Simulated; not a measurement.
**BN (P6_3mc): from the listed cell to zero pressure**

Where does the pressure of BN (P6_3mc) vanish?

The COD entry's cell or inner coordinates are ideal or old and differ from later refinements, so a difference from it is no clean test against experiment.

Computed with an electronic-structure code (DFT r²SCAN and PBE (the runs whose input is shown use PBE), scalar-relativistic, plane waves, PAW).

The runs add the D3(BJ) dispersion term to the functional named.

**1. The system as given**

Symmetry: P6_3mc, No. 186, hexagonal system. The conventional cell has a = 2.536 Å, b = 2.536 Å, c = 4.199 Å, α = 90.00°, β = 90.00°, γ = 120.00°. Around B (site symmetry 3m) lie 4 N at 1.56 to 1.57 Å. N (site symmetry 3m) has 4 B at 1.56 to 1.57 Å as nearest neighbours.

Structure file:

```cif
data_structure
_symmetry_space_group_name_H-M 'P 1'
_symmetry_Int_Tables_number 1
_cell_length_a 2.5360
_cell_length_b 2.5360
_cell_length_c 4.1990
_cell_angle_alpha 90.000
_cell_angle_beta 90.000
_cell_angle_gamma 120.000
_cell_volume 23.39
loop_
_atom_site_label
_atom_site_type_symbol
_atom_site_fract_x
_atom_site_fract_y
_atom_site_fract_z
_atom_site_occupancy
B1 B 0.66667 0.33333 0.00000 1
B2 B 0.33333 0.66667 0.50000 1
N1 N 0.66667 0.33333 0.37500 1
N2 N 0.33333 0.66667 0.87500 1
```

**2. First run, at the start cell**

File input.yaml:

```yaml
crystal:
  lattice:
    - [2.536, 0.0, 0.0]
    - [-1.268, 2.196240424, 0.0]
    - [0.0, 0.0, 4.199]
  atoms:
    - { symbol: B, position: [0.6666666667, 0.3333333333, 0.0] }
    - { symbol: B, position: [0.3333333333, 0.6666666667, 0.5] }
    - { symbol: "N", position: [0.6666666667, 0.3333333333, 0.375] }
    - { symbol: "N", position: [0.3333333333, 0.6666666667, 0.875] }
basis:
  ecutwfc: 420
  ecutrho_ratio: 4
kpoints:
  mp_grid: { grid: [8, 8, 6] }
hamiltonian:
  xc: pbe
  dispersion: d3bj
scf:
  occupations: { method: gaussian, width: 0.05 }
output:
  forces: true
  stress: true
  eigenvalues: true
relax:
  f_tol: 0.03
  max_steps: 60
  cell: { stress_tol: 0.3 }
```

Launch:

```console
$ dft run input.yaml --threads 1 --pin off --max-ram 2560MiB --backend cpu --events-out ev --progress --plain --runs-dir out
```

After this run come: Another level, run 2; A new volume, run 3; Volume adjusted, run 4.

Before running it: what results should come out? Wanted: volume; pressure; conventional cell; gap on the mesh.

The runs gave:

| quantity | value |
| --- | --- |
| volume | 5.855 Å³/atom |
| pressure | 0.00 GPa |
| conventional cell | a = 2.538 Å, b = 2.538 Å, c = 4.198 Å, α = 90.00°, β = 90.00°, γ = 120.00° |
| gap on the mesh | 5.94 eV |

The volume went from 5.85 to 5.86 Å³/atom (+0.1 %), where 0.00 GPa is left.

These are semilocal Kohn-Sham gaps, which aren't the measured quantity. Such gaps usually fall short of the measured ones.

**Sources of the measured values.**

Q: What are the lattice constants?
A: High-resolution electron microscopy of a relaxed epitaxial film on c-plane sapphire gives approximately a = 2.58 Å and c = 4.29 Å [2]. The c value is unusually long, as bulk samples usually give about 4.2 Å. Zero-point motion lengthens both constants by roughly 0.01 Å over a static calculation, but it is present in film and bulk alike and so doesn't explain the excess.

Q: How stiff is it?
A: A Young's modulus of about 860 GPa is quoted from earlier work on a millimetre-size bulk crystal of 98% purity [2]. Nanoindentation of the sapphire-supported film along [0001], to a depth of only 15 nm, gives 339 GPa [2]. The film value lies even below the modulus of sapphire, roughly 400 GPa, so the substrate alone can't explain it; defects in the film may contribute. The bulk value is the better one for comparison with a perfect crystal.

Q: When does hexagonal BN transform?
A: On compression at room temperature, a Raman frequency drops abruptly near 13 GPa, with small hysteresis [1]. The authors believe that the new phase is wurtzite, citing earlier x-ray work and calculations [1]. This onset need not match a computed enthalpy crossing.

Q: How does the Raman mode then shift?
A: It rises by about 3.8 cm⁻¹/GPa above the transition [1].

Sources

[1] "Comparative High Pressure Raman Study of Boron Nitride Nanotubes and Hexagonal Boron Nitride" (2006, arXiv:cond-mat/0603223)
[2] "Chemically stabilized epitaxial wurtzite-BN thin film" (2018, arXiv:1801.09329)

Wall-clock times with 4 atoms in the input: PBE+D3(BJ) cell relaxation, 8 s; r2SCAN+D3(BJ) fixed-volume relaxation (3 runs), 9.3 to 21 s each. They ran on one thread of Intel Xeon Platinum 8488C (Sapphire Rapids). Each time covers all that its run computed. The hosts were shared, and the program was a development build.
